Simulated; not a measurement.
# ZrO2: the cost of one run

Computed with an electronic-structure code (DFT PBE, scalar-relativistic, plane waves, PAW, unless a step's input says otherwise).

## Step 1: Starting point

It takes space group I4/mmm (No. 139, tetragonal). Conventional cell: a = 9.011 Å, b = 9.011 Å, c = 5.273 Å, α = 90.00°, β = 90.00°, γ = 90.00°. Si (site symmetry m2m) is surrounded by 4 O at 1.61 to 1.62 Å. O (site symmetry 2/m) is surrounded by 2 Si at 1.61 Å. O (site symmetry m2m) is surrounded by 2 Si at 1.62 Å.

As a file:

```
Si O
1.0
    -4.50526    4.50526    2.63651
     4.50526   -4.50526    2.63651
     4.50526    4.50526   -2.63651
Si O
4 8
Cartesian
  1.5942 1.5942 0.0000
  -2.9110 2.9110 2.6365
  2.9110 -2.9110 2.6365
  2.9110 2.9110 2.6365
  2.2526 2.2526 1.3183
  2.2526 -2.2526 1.3183
  -2.2526 2.2526 1.3183
  2.2526 2.2526 -1.3183
  1.8873 0.0000 0.0000
  0.0000 7.1232 0.0000
  0.0000 1.8873 0.0000
  7.1232 0.0000 0.0000
```

It goes back to an entry of the Materials Project, which need not be the stable form.

This cell was relaxed beforehand with the same method: volume 17.84 Å³/atom, gap on the mesh 5.36 eV.

## Step 2: Swap Si → Zr

ZrO2 starts from the relaxed positions of SiO2, with all lengths scaled by 1.158, a guess from tabulated radii.

## Step 3: A first look at the start (ZrO2)

File input.yaml:

```yaml
crystal:
  lattice:
    - [-5.2170905509, 5.2170905509, 3.0530828928]
    - [5.2170905509, -5.2170905509, 3.0530828928]
    - [5.2170905509, 5.2170905509, -3.0530828928]
  atoms:
    - { symbol: Zr, position: [0.1769304027, 0.1769304027, 0.3538608054] }
    - { symbol: Zr, position: [0.8230695973, 0.1769304027, 0.0] }
    - { symbol: Zr, position: [0.1769304027, 0.8230695973, 0.0] }
    - { symbol: Zr, position: [0.8230695973, 0.8230695973, 0.6461391946] }
    - { symbol: O, position: [0.5, 0.5, 0.5] }
    - { symbol: O, position: [0.0, 0.5, 0.0] }
    - { symbol: O, position: [0.5, 0.0, 0.0] }
    - { symbol: O, position: [0.0, 0.0, 0.5] }
    - { symbol: O, position: [0.0, 0.2094528988, 0.2094528988] }
    - { symbol: O, position: [0.7905471012, 0.0, 0.7905471012] }
    - { symbol: O, position: [0.2094528988, 0.0, 0.2094528988] }
    - { symbol: O, position: [0.0, 0.7905471012, 0.7905471012] }
basis:
  ecutwfc: 420
kpoints:
  mp_grid: { grid: [4, 4, 4] }
hamiltonian:
  xc: pbe
scf:
  occupations: { method: gaussian, width: 0.1 }
output:
  forces: true
  stress: true
  eigenvalues: true
```

Started as:

```sh
$ dft run input.yaml --threads 2 --pin off --max-ram 5120MiB --backend cpu --events-out ev --progress --plain --runs-dir out
```

**Question.** How long does this run take on 2 threads of Arm Neoverse V1, shared host, and how much memory does it need?

About 9 s, with a peak of 0.69 GiB.
